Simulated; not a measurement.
**Hg: energies, forces and stress near the listed structure**

How do energy, forces, pressure and gap of Hg change under random distortions, further strains and shifts, swapped elements? Each case is one self-consistent run.

Method: DFT PBE, scalar-relativistic, plane waves, PAW.

2 further runs of the same task are left out: 2 that didn't finish.

## Step 1: The starting structure

Symmetry: I4/mmm, No. 139, tetragonal system. The conventional cell has a = 4.139 Å, b = 4.139 Å, c = 3.605 Å, α = 90.00°, β = 90.00°, γ = 90.00°. Hg (site symmetry 4/mmm) is surrounded by 10 Hg at 3.44 to 3.60 Å.

As a file:

```cif
data_structure
_symmetry_space_group_name_H-M 'I4/mmm'
_symmetry_Int_Tables_number 139
_cell_length_a 4.1394
_cell_length_b 4.1394
_cell_length_c 3.6045
_cell_angle_alpha 90.000
_cell_angle_beta 90.000
_cell_angle_gamma 90.000
_cell_volume 61.76
loop_
_atom_site_label
_atom_site_type_symbol
_atom_site_symmetry_multiplicity
_atom_site_Wyckoff_symbol
_atom_site_fract_x
_atom_site_fract_y
_atom_site_fract_z
_atom_site_occupancy
Hg1 Hg 2 a 0.00000 0.00000 0.00000 1
```

The structure comes from the Materials Project (structure only).

## Step 2: One element swapped, cell strained: Hg → Mg, first probe

Against the listed cell: Mg takes all sites of Hg, and lengths are scaled by 1.041 as a first guess of the size; strain xx, yy, zz, yz, xz, xy = -1.4, -1.4, -1.4, +0.0, +0.0, +0.0 %.

Input file input.yaml:

```yaml
crystal:
  lattice:
    - [-2.1249572677, 2.1249572677, 1.8503795174]
    - [2.1249572677, -2.1249572677, 1.8503795174]
    - [2.1249572677, 2.1249572677, -1.8503795174]
  atoms:
    - { symbol: Mg, position: [0.0, 0.0, 0.0] }
basis:
  ecutwfc: 420
kpoints:
  mp_grid: { grid: [6, 6, 6] }
hamiltonian:
  xc: pbe
scf:
  occupations: { method: gaussian, width: 0.1 }
output:
  forces: true
  stress: true
  eigenvalues: true
```

Command:

```
$ dft run input.yaml --threads 1 --pin off --max-ram 1331MiB --backend cpu --events-out ev --progress --plain --runs-dir out
```

What it wrote:

```text
Warning: RAYON_NUM_THREADS=1 ignored (pool sized by the plan → 1); use --threads N
Engine: dft, x86_64-unknown-linux-gnu
Pseudopotentials: kind: paw
Pseudopotential: Mg, paw, valence charge 10, recommended cutoff 420 eV (normal), Mg.paw
Functional definition: PBE
  parameter kappa = 0.804
  parameter beta = 0.06672455060314922
  exchange = pbe_x(kappa = kappa, mu = beta*pi^2/3)
  correlation = pbe_c(beta = beta)
Crystal: 1 atoms, lattice volume = 33.421 Å³
Basis set: ecut = 420 eV, 663 PW (Γ), exchange–correlation on 48×48×48 points (8 copies of the dense FFT grid, shifted against one another)
Bands: 9, of which v1, the nominal top of the filled ones, is band 5 counted from 1 (4 counted from 0)
Symmetry: 16 space group operations
Space group: I4/mmm (ITA 139), of the structure as read, at distance tolerance 3.2e-5 Å
k-points: 30 of 216
Non-local potential: Mg, projectors of the file, l = 0: 3, l = 1: 2, l = 2: 1
PAW form: soft (Blöchl's): semilocal exchange-correlation on the pseudo side does not see the compensation charge
PAW one-centre angular grid: Mg, 110 points (default); XC on 64 Gauss nodes
Initial density: superposition of atomic densities (neutral atoms: chi_scale 0, normalization atom), corrected by the library's trained network
Initial wavefunctions: pseudopotential atomic-orbital guess
Functional: x = pbe(κ = 0.804, μ = 0.2195149727645171), c = pbe(β = 0.06672455060314922)
SCF iter   1: F=—  HF=-1923.473614 eV  |F-HF|=—  |Δ(HF+E_count)|=         —  Δρ=1.24e-3  dr2=7.96e-4  ethr=1.77e-3  ⟨swp⟩=5.5  Hψ=1897  notcnv=0
preconditioner: auto → none  [insulator: Δε(μ)=0.109 eV  Ē_g=7.821 eV  σ=0.100 eV  W_gap=0.55  n_scr=4 (ndim 8)  ℏωp=9.1 eV  f_vac=0.000  D(μ)=1.13/eV (n_scr^D=12)  ε∞_Penn≈2.3]
SCF iter   2: F=—  HF=-1923.473598 eV  |F-HF|=—  |Δ(HF+E_count)|=   1.64e-5  Δρ=6.26e-4  dr2=2.03e-4  ethr=7.96e-6  ⟨swp⟩=1.6  Hψ=533  notcnv=0
SCF iter   3: F=—  HF=-1923.473614 eV  |F-HF|=—  |Δ(HF+E_count)|=   1.57e-5  Δρ=1.12e-4  dr2=2.00e-6  ethr=2.03e-6  ⟨swp⟩=1.1  Hψ=272  notcnv=0
SCF iter   4: F=—  HF=-1923.473615 eV  |F-HF|=—  |Δ(HF+E_count)|=   1.58e-6  Δρ=1.97e-5  dr2=1.23e-7  ethr=2.00e-8  ⟨swp⟩=2.0  Hψ=420  notcnv=0
iter 5 did not close the SCF: its close was put off for the readings that it lacked (scf_convergence_deferred on its scf_iter line)
SCF iter   5: F=-1923.473615 eV  HF=-1923.473615 eV  |F-HF|=9.58e-9  |Δ(HF+E_count)|=   1.54e-8  Δρ=7.80e-6  dr2=1.93e-8  ethr=1.23e-9  ⟨swp⟩=2.0  Hψ=403  notcnv=0
SCF iter   6: F=-1923.473615 eV  HF=-1923.473615 eV  |F-HF|=5.55e-10  |Δ(HF+E_count)|=   5.42e-9  Δρ=1.85e-6  dr2=1.13e-9  ethr=1.93e-10  ⟨swp⟩=1.7  Hψ=844  notcnv=0
SCF 1 converged in 6 iterations: F = -1923.473615 eV  dr2 = 1.13e-9
SCF converged after 6 iterations
Free energy (F): -1923.473615 eV
Harris-Foulkes:  -1923.473615 eV  (|F-HF|=5.55e-10)
Internal energy: -1923.467923 eV  (E = F + TS)
E sigma→0 (E₀):  -1923.470769 eV
Entropy (-TS):   -0.005692 eV (-5.692 meV/atom)
Fermi energy:    3.195875 eV
--- Per-component energies (eV) ---
  E_band       = -387.053310
  E_kinetic    = 72.869231
  E_local      = -1762.368750  (includes V_loc(G=0)·N_el)
  E_nonlocal   = 95.931082
  E_hartree    = 635.687168
  E_xc         = -27.046128
  E_vxc        = -34.835057  (∫ρ·V_xc dr)
  E_paw        = -293.329414  (= ΣΔE_a)
  E_vpaw       = -30.024895  (= ΣTr[D̂ρ^β])
  E_aug_tail   = -0.000003  (compensation charges beyond the density's cutoff)
  E_ewald      = -645.211111
  E_smearing   = -0.005692  (= −TS)
  E_closure    = -0.000000  (closes the sum)
  Σ components = -1923.473615   (vs F -1923.473615, Δ=0.00e0)
--- Forces (eV/Å), atoms counted from 1 ---
  atom   1  Mg     0.00000000    -0.00000000    -0.00000000
  max |Σ_I F_I| component: 4.93e-32 eV/Å
--- Stress (GPa, compression-positive) ---
       -6.352975      -0.000000      -0.000000
       -0.000000      -6.352975       0.000000
       -0.000000       0.000000      -4.768296
  P = ⅓ Tr σ = -5.8247 GPa (-58.247 kbar)
--- Band table (eV; the first three rows and the last of 30) ---
  k-point 0: bands = ["-73.5349", "-40.2924", "-40.2924", "-40.2758", "-2.4454", "12.4131", "13.0870", "13.0870", "14.1782"]
  k-point 1: bands = ["-73.5348", "-40.2941", "-40.2923", "-40.2762", "-1.9830", "8.6387", "12.7016", "13.2391", "13.4778"]
  k-point 2: bands = ["-73.5346", "-40.2974", "-40.2921", "-40.2772", "-0.6073", "4.7752", "11.5420", "12.2613", "12.8421"]
  k-point 29: bands = ["-73.5341", "-40.2981", "-40.2981", "-40.2797", "5.2233", "5.2233", "5.9378", "6.4118", "7.7470"]
```

Run time: 2.1 s. Hardware: 1 thread of an x86-64 CPU, shared host; peak memory 0.27 GiB.

## Step 3: One element swapped, cell strained: Hg → Mg

Changes to input.yaml since step 2:

```diff
@@ -10,3 +10,3 @@
 kpoints:
-  mp_grid: { grid: [6, 6, 6] }
+  mp_grid: { grid: [16, 16, 16] }
 hamiltonian:
@@ -19 +19,2 @@
   eigenvalues: true
+  populations: true
```

Command:

```
$ dft run input.yaml --threads 1 --pin off --max-ram 1331MiB --backend cpu --events-out ev --progress --plain --runs-dir out
```

What it wrote:

```text
Warning: RAYON_NUM_THREADS=1 ignored (pool sized by the plan → 1); use --threads N
[... 8 set-up lines as earlier in the session ...]
Crystal: 1 atoms, lattice volume = 33.421 Å³
Basis set: ecut = 420 eV, 663 PW (Γ), exchange–correlation on 48×48×48 points (8 copies of the dense FFT grid, shifted against one another)
Bands: 9, of which v1, the nominal top of the filled ones, is band 5 counted from 1 (4 counted from 0)
[... 2 set-up lines as earlier in the session ...]
k-points: 349 of 4096
[... 6 set-up lines as earlier in the session ...]
SCF iter   1: F=—  HF=-1923.508610 eV  |F-HF|=—  |Δ(HF+E_count)|=         —  Δρ=6.92e-4  dr2=1.58e-4  ethr=1.77e-3  ⟨swp⟩=5.5  Hψ=22081  notcnv=0
preconditioner: auto → none  [metal: Δε(μ)=0.022 eV  Ē_g=7.841 eV  σ=0.100 eV  W_gap=0.12  n_scr=4 (ndim 8)  ℏωp=9.1 eV  f_vac=0.000  D(μ)=0.63/eV (n_scr^D=0)  sad-step TF]
SCF iter   2: F=—  HF=-1923.508614 eV  |F-HF|=—  |Δ(HF+E_count)|=   4.44e-6  Δρ=4.37e-4  dr2=6.83e-5  ethr=1.58e-6  ⟨swp⟩=2.6  Hψ=7659  notcnv=0
SCF iter   3: F=—  HF=-1923.508648 eV  |F-HF|=—  |Δ(HF+E_count)|=   3.44e-5  Δρ=1.28e-4  dr2=3.12e-6  ethr=6.83e-7  ⟨swp⟩=1.9  Hψ=3459  notcnv=0
SCF iter   4: F=—  HF=-1923.508646 eV  |F-HF|=—  |Δ(HF+E_count)|=   2.38e-6  Δρ=2.84e-5  dr2=1.08e-7  ethr=3.12e-8  ⟨swp⟩=2.0  Hψ=4865  notcnv=0
iter 5 did not close the SCF: its close was put off for the readings that it lacked (scf_convergence_deferred on its scf_iter line)
SCF iter   5: F=-1923.508646 eV  HF=-1923.508646 eV  |F-HF|=1.65e-8  |Δ(HF+E_count)|=   4.91e-8  Δρ=7.86e-6  dr2=7.73e-9  ethr=1.08e-9  ⟨swp⟩=2.0  Hψ=4874  notcnv=0
SCF iter   6: F=-1923.508646 eV  HF=-1923.508646 eV  |F-HF|=1.21e-9  |Δ(HF+E_count)|=   9.53e-9  Δρ=2.12e-6  dr2=5.99e-10  ethr=7.73e-11  ⟨swp⟩=2.1  Hψ=9638  notcnv=0
SCF 1 converged in 6 iterations: F = -1923.508646 eV  dr2 = 5.99e-10
SCF converged after 6 iterations
Free energy (F): -1923.508646 eV
Harris-Foulkes:  -1923.508646 eV  (|F-HF|=1.21e-9)
Internal energy: -1923.505501 eV  (E = F + TS)
E sigma→0 (E₀):  -1923.507074 eV
Entropy (-TS):   -0.003145 eV (-3.145 meV/atom)
Fermi energy:    3.029259 eV
--- Per-component energies (eV) ---
  E_band       = -387.063456
  E_kinetic    = 72.830807
  E_local      = -1762.419426  (includes V_loc(G=0)·N_el)
  E_nonlocal   = 95.955881
  E_hartree    = 635.722590
  E_xc         = -27.045955
  E_vxc        = -34.835070  (∫ρ·V_xc dr)
  E_paw        = -293.338284  (= ΣΔE_a)
  E_vpaw       = -30.041956  (= ΣTr[D̂ρ^β])
  E_aug_tail   = -0.000003  (compensation charges beyond the density's cutoff)
  E_ewald      = -645.211111
  E_smearing   = -0.003145  (= −TS)
  E_closure    = -0.000000  (closes the sum)
  Σ components = -1923.508646   (vs F -1923.508646, Δ=0.00e0)
--- Forces (eV/Å), atoms counted from 1 ---
  atom   1  Mg     0.00000000    -0.00000000    -0.00000000
  max |Σ_I F_I| component: 4.93e-32 eV/Å
--- Stress (GPa, compression-positive) ---
       -5.764691      -0.000000      -0.000000
       -0.000000      -5.764691       0.000000
       -0.000000       0.000000      -6.057248
  P = ⅓ Tr σ = -5.8622 GPa (-58.622 kbar)
--- Band table (eV; the first three rows and the last of 349) ---
  k-point 0: bands = ["-73.5311", "-40.2860", "-40.2860", "-40.2776", "-2.4462", "12.4128", "13.0873", "13.0873", "14.1740"]
  k-point 1: bands = ["-73.5311", "-40.2863", "-40.2860", "-40.2777", "-2.3810", "11.2783", "13.1194", "13.4467", "13.8215"]
  k-point 2: bands = ["-73.5310", "-40.2870", "-40.2860", "-40.2779", "-2.1859", "9.6941", "13.1111", "13.1970", "13.5699"]
  k-point 348: bands = ["-73.5303", "-40.2917", "-40.2917", "-40.2816", "5.2227", "5.2227", "5.9330", "6.4143", "7.7458"]
--- Löwdin populations: 1 site ---
  site symbol       q [e]
     0     Mg      9.5355
  spilling = 0.046449 (of n_electrons = 10.000000)
```

It took 14 s on 1 thread of an x86-64 CPU, shared host; peak memory 0.38 GiB.

Per atom:

```csv
atom,Löwdin electrons
Mg1,9.54
```

The Löwdin counts miss 0.46 of the 10 electrons, which the atomic orbitals do not span, so they are no charges.

## Step 4: Variant: dr2_threshold 1.0e-11, spin_polarized true

Changes to input.yaml since step 3:

```diff
@@ -15,6 +15,8 @@
   occupations: { method: gaussian, width: 0.1 }
+  convergence: { dr2_threshold: 1.0e-11 }
 output:
   forces: true
+  eigenvalues: true
   stress: true
-  eigenvalues: true
-  populations: true
+magnetization:
+  spin_polarized: true
```

Command:

```
$ dft run input.yaml --threads 1 --pin off --max-ram 1331MiB --backend cpu --events-out ev --progress --plain --runs-dir out
```

What it wrote:

```text
Warning: RAYON_NUM_THREADS=1 ignored (pool sized by the plan → 1); use --threads N
[... 8 set-up lines as earlier in the session ...]
Crystal: 1 atoms, lattice volume = 33.421 Å³
Basis set: ecut = 420 eV, 663 PW (Γ), exchange–correlation on 48×48×48 points (8 copies of the dense FFT grid, shifted against one another)
Bands: 9, of which v1, the nominal top of the filled ones, is band 5 counted from 1 (4 counted from 0)
[... 2 set-up lines as earlier in the session ...]
k-points: 349 of 4096
[... 3 set-up lines as earlier in the session ...]
Initial density: superposition of atomic densities (chi_scale 0.1, normalization cell)
[... 2 set-up lines as earlier in the session ...]
iter 1 solved again at ethr=7.11e-4 eV; its pass at ethr=3.10e-3 eV (dr2=7.11e-2 eV) is discarded
SCF iter   1: F=—  HF=-1922.895100 eV  |F-HF|=—  |Δ(HF+E_count)|=         —  Δρ=1.39e-2 (↑1.34e-2 ↓1.39e-2)  dr2=7.04e-2  dr2_m=4.78e-2  M=0.826 μB ∫|m|=0.826 μB  ethr=7.11e-4  ⟨swp⟩=1.0  Hψ=27662  notcnv=0
Mixer restart at iter 1: flushing history
SCF iter   2: F=—  HF=-1923.340686 eV  |F-HF|=—  |Δ(HF+E_count)|=         —  Δρ=1.05e-2 (↑1.05e-2 ↓9.06e-3)  dr2=6.51e-2  dr2_m=2.09e-2  M=0.287 μB ∫|m|=0.287 μB  β_m=0.30  ethr=7.04e-4  ⟨swp⟩=4.5  Hψ=27764  notcnv=0  defer=68
preconditioner: auto → none  [metal: Δε(μ)=0.028 eV  Ē_g=7.879 eV  σ=0.100 eV  W_gap=0.16  n_scr=4 (ndim 8)  ℏωp=9.1 eV  f_vac=0.000  D(μ)=0.55/eV (n_scr^D=0)  sad-step TF]
SCF iter   3: F=—  HF=-1923.404694 eV  |F-HF|=—  |Δ(HF+E_count)|=   6.40e-2  Δρ=8.49e-3 (↑8.49e-3 ↓7.59e-3)  dr2=4.83e-2  dr2_m=1.35e-2  M=0.228 μB ∫|m|=0.228 μB  β_m=0.43  ethr=6.51e-4  ⟨swp⟩=2.0  Hψ=11755  notcnv=0  defer=36
SCF iter   4: F=—  HF=-1923.503681 eV  |F-HF|=—  |Δ(HF+E_count)|=   9.90e-2  Δρ=2.33e-3 (↑2.10e-3 ↓2.33e-3)  dr2=5.80e-3  dr2_m=7.61e-4  M=0.058 μB ∫|m|=0.058 μB  β_m=0.79  ethr=4.83e-4  ⟨swp⟩=2.1  Hψ=9778  notcnv=0  defer=36
Mixer restart at iter 4: flushing history
SCF iter   5: F=—  HF=-1923.508645 eV  |F-HF|=—  |Δ(HF+E_count)|=         —  Δρ=7.09e-5 (↑7.09e-5 ↓7.09e-5)  dr2=7.73e-6  dr2_m=0.00e0  M=0.000 μB ∫|m|=0.000 μB  β_m=0.79  ethr=5.80e-5  ⟨swp⟩=6.9  Hψ=21940  notcnv=0  defer=7
SCF iter   6: F=—  HF=-1923.508646 eV  |F-HF|=—  |Δ(HF+E_count)|=   1.19e-6  Δρ=1.36e-5 (↑1.36e-5 ↓1.36e-5)  dr2=3.30e-7  dr2_m=0.00e0  M=0.000 μB ∫|m|=0.000 μB  β_m=0.89  ethr=7.73e-8  ⟨swp⟩=2.8  Hψ=7731  notcnv=0  defer=4
SCF iter   7: F=—  HF=-1923.508646 eV  |F-HF|=—  |Δ(HF+E_count)|=   1.22e-7  Δρ=4.28e-6 (↑4.28e-6 ↓4.28e-6)  dr2=1.02e-8  dr2_m=0.00e0  M=0.000 μB ∫|m|=0.000 μB  β_m=0.79  ethr=3.30e-9  ⟨swp⟩=2.7  Hψ=4937  notcnv=0  defer=4
SCF iter   8: F=—  HF=-1923.508646 eV  |F-HF|=—  |Δ(HF+E_count)|=   1.16e-8  Δρ=2.06e-7 (↑2.06e-7 ↓2.06e-7)  dr2=2.65e-11  dr2_m=0.00e0  M=0.000 μB ∫|m|=0.000 μB  β_m=0.82  ethr=1.02e-10  ⟨swp⟩=2.0  Hψ=4870  notcnv=0  defer=4
SCF iter   9: F=-1923.508646 eV  HF=-1923.508646 eV  |F-HF|=2.27e-13  |Δ(HF+E_count)|=  9.09e-12  Δρ=3.33e-8 (↑3.33e-8 ↓3.33e-8)  dr2=1.02e-12  dr2_m=0.00e0  M=0.000 μB ∫|m|=0.000 μB  ethr=1.00e-12  ⟨swp⟩=5.1  Hψ=10475  notcnv=0
SCF 1 converged in 9 iterations: F = -1923.508646 eV  dr2 = 1.02e-12
SCF converged after 9 iterations
Magnetization: 0.0000 μB (5.0000 up, 5.0000 down)
Absolute magnetization: 0.0000 μB (∫|ρ↑−ρ↓|)
Spin contamination: 0.0000 ħ² per cell (⟨S²⟩ above its minimum at these occupations)
Per-site moments (μB) at R_I (Å): [(0.0, 1.4557680290804857)]
Free energy (F): -1923.508646 eV
Harris-Foulkes:  -1923.508646 eV  (|F-HF|=2.27e-13)
Internal energy: -1923.505501 eV  (E = F + TS)
E sigma→0 (E₀):  -1923.507074 eV
Entropy (-TS):   -0.003145 eV (-3.145 meV/atom)
Fermi energy:    3.029257 eV
--- Per-component energies (eV) ---
  E_band       = -387.064595
  E_kinetic    = 72.830702
  E_local      = -1762.419993  (includes V_loc(G=0)·N_el)
  E_nonlocal   = 95.956010
  E_hartree    = 635.722988
  E_xc         = -27.045917
  E_vxc        = -34.835020  (∫ρ·V_xc dr)
  E_paw        = -293.338178  (= ΣΔE_a)
  E_vpaw       = -30.042287  (= ΣTr[D̂ρ^β])
  E_aug_tail   = -0.000003  (compensation charges beyond the density's cutoff)
  E_ewald      = -645.211111
  E_smearing   = -0.003145  (= −TS)
  E_closure    = 0.000000  (closes the sum)
  Σ components = -1923.508646   (vs F -1923.508646, Δ=0.00e0)
--- Forces (eV/Å), atoms counted from 1 ---
  atom   1  Mg     0.00000000    -0.00000000    -0.00000000
  max |Σ_I F_I| component: 4.93e-32 eV/Å
--- Stress (GPa, compression-positive) ---
       -5.764715      -0.000000      -0.000000
       -0.000000      -5.764715       0.000000
       -0.000000       0.000000      -6.057267
  P = ⅓ Tr σ = -5.8622 GPa (-58.622 kbar)
--- Band table (eV; the first three rows and the last of 698) ---
  k-point 0 ↑: bands = ["-73.5312", "-40.2862", "-40.2862", "-40.2777", "-2.4462", "12.4128", "13.0873", "13.0873", "14.1740"]
  k-point 1 ↑: bands = ["-73.5312", "-40.2864", "-40.2862", "-40.2778", "-2.3810", "11.2783", "13.1194", "13.4467", "13.8215"]
  k-point 2 ↑: bands = ["-73.5312", "-40.2872", "-40.2861", "-40.2780", "-2.1859", "9.6941", "13.1111", "13.1970", "13.5699"]
  k-point 348 ↓: bands = ["-73.5305", "-40.2919", "-40.2919", "-40.2817", "5.2227", "5.2227", "5.9330", "6.4143", "7.7458"]
```

It took 21 s on 1 thread of an x86-64 CPU, shared host; peak memory 0.46 GiB.

```csv
run,ending,energy change,pressure (GPa),gap (eV),force (eV/Å),cycles,time
step 3,converged,0,-5.9,0.00,0.00,6,14 s
variant,converged,0.0 meV/atom,-5.9,0.00,0.00,9,21 s
```


(Part 1 of 2 ends here.)
